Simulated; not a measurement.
# Nb3B4: the cost of one run

Computed with an electronic-structure code (DFT PBE, scalar-relativistic, plane waves, PAW, unless a step's input says otherwise).

2 further runs of the same task are left out: 1 that didn't finish, 1 set aside as unsound or not needed.

## Step 1: Starting point

The structure is orthorhombic, space group Immm (No. 71). Conventional cell: a = 3.148 Å, b = 3.309 Å, c = 14.124 Å, α = 90.00°, β = 90.00°, γ = 90.00°. Nb (site symmetry mm2) has 7 B at 2.38 to 2.58 Å as nearest neighbours. Nb (site symmetry mmm) has 12 B at 2.46 to 2.49 Å as nearest neighbours. Around B (site symmetry mm2) lie 3 B at 1.82 to 1.84 Å and 6 Nb at 2.38 to 2.46 Å. Around B (site symmetry mm2) lie 2 B at 1.84 Å and 7 Nb at 2.40 to 2.58 Å.

As a file:

```cif
data_structure
_symmetry_space_group_name_H-M 'P 1'
_symmetry_Int_Tables_number 1
_cell_length_a 7.4223
_cell_length_b 7.4223
_cell_length_c 7.4223
_cell_angle_alpha 155.510
_cell_angle_beta 154.238
_cell_angle_gamma 35.842
_cell_volume 73.58
loop_
_atom_site_label
_atom_site_type_symbol
_atom_site_fract_x
_atom_site_fract_y
_atom_site_fract_z
_atom_site_occupancy
Nb1 Nb 0.81506 0.81506 0.00000 1
Nb2 Nb 0.18494 0.18494 0.00000 1
Nb3 Nb 0.00000 0.50000 0.50000 1
B1 B 0.56426 0.06426 0.50000 1
B2 B 0.43574 0.93574 0.50000 1
B3 B 0.63218 0.63218 0.00000 1
B4 B 0.36782 0.36782 0.00000 1
```

At a tolerance of 0.05 Å it has space group Immm (No. 71); it has 10.51 Å³/atom, an uncorrected energy of -0.80 eV/atom over the elements.

## Step 2: Static run: bands, density of states and charges

The input, input.yaml:

```yaml
crystal:
  lattice:
    - [-1.5742377294, 1.654632947, 7.0621781229]
    - [1.5742377294, -1.654632947, 7.0621781229]
    - [1.5742377294, 1.654632947, -7.0621781229]
  atoms:
    - { symbol: Nb, position: [0.8150622702, 0.8150622702, 0.0] }
    - { symbol: Nb, position: [0.1849377298, 0.1849377298, 0.0] }
    - { symbol: Nb, position: [0.0, 0.5, 0.5] }
    - { symbol: B, position: [0.5642647897, 0.0642647897, 0.5] }
    - { symbol: B, position: [0.4357352103, 0.9357352103, 0.5] }
    - { symbol: B, position: [0.6321763001, 0.6321763001, 0.0] }
    - { symbol: B, position: [0.3678236999, 0.3678236999, 0.0] }
basis:
  ecutwfc: 420
kpoints:
  mp_grid: { grid: [16, 16, 16] }
  band_path:
    path:
      - [[0.0, 0.0, 0.0], [0.5, 0.5, -0.5], [0.26242234, 0.73757766, -0.26242234]]
      - [[-0.26242234, 0.26242234, 0.26242234], [0.0, 0.0, 0.0], [0.26372354, -0.26372354, 0.26372354]]
      - [[0.73627646, 0.26372354, -0.26372354], [0.5, 0.5, -0.5]]
      - [[0.0, 0.0, 0.0], [0.0, 0.5, 0.0], [0.25, 0.25, 0.25], [0.5, 0.0, 0.0], [0.0, 0.0, 0.0], [0.0, 0.0, 0.5], [0.25, 0.25, 0.25]]
    npoints: 14
hamiltonian:
  xc: pbe
scf:
  occupations: { method: gaussian, width: 0.1 }
  n_extra_bands: 17
output:
  forces: true
  stress: true
  eigenvalues: true
  populations: true
  dos: { projected: true, de: 0.02, nscf_kmesh: { grid: [20, 20, 20] } }
  bader: true
  write_density: true
  write_potential: true
  elf: true
  volumetric_format: npy
```

Started as:

```bash
dft run input.yaml --threads 1 --pin off --max-ram 2560MiB --backend cpu --events-out ev --progress --plain --runs-dir out
```

What time and memory should one allow on 1 thread of Intel Xeon at 2.50GHz (Skylake/Cascade Lake), shared host?

About 11 min, with a peak of 2.3 GiB.
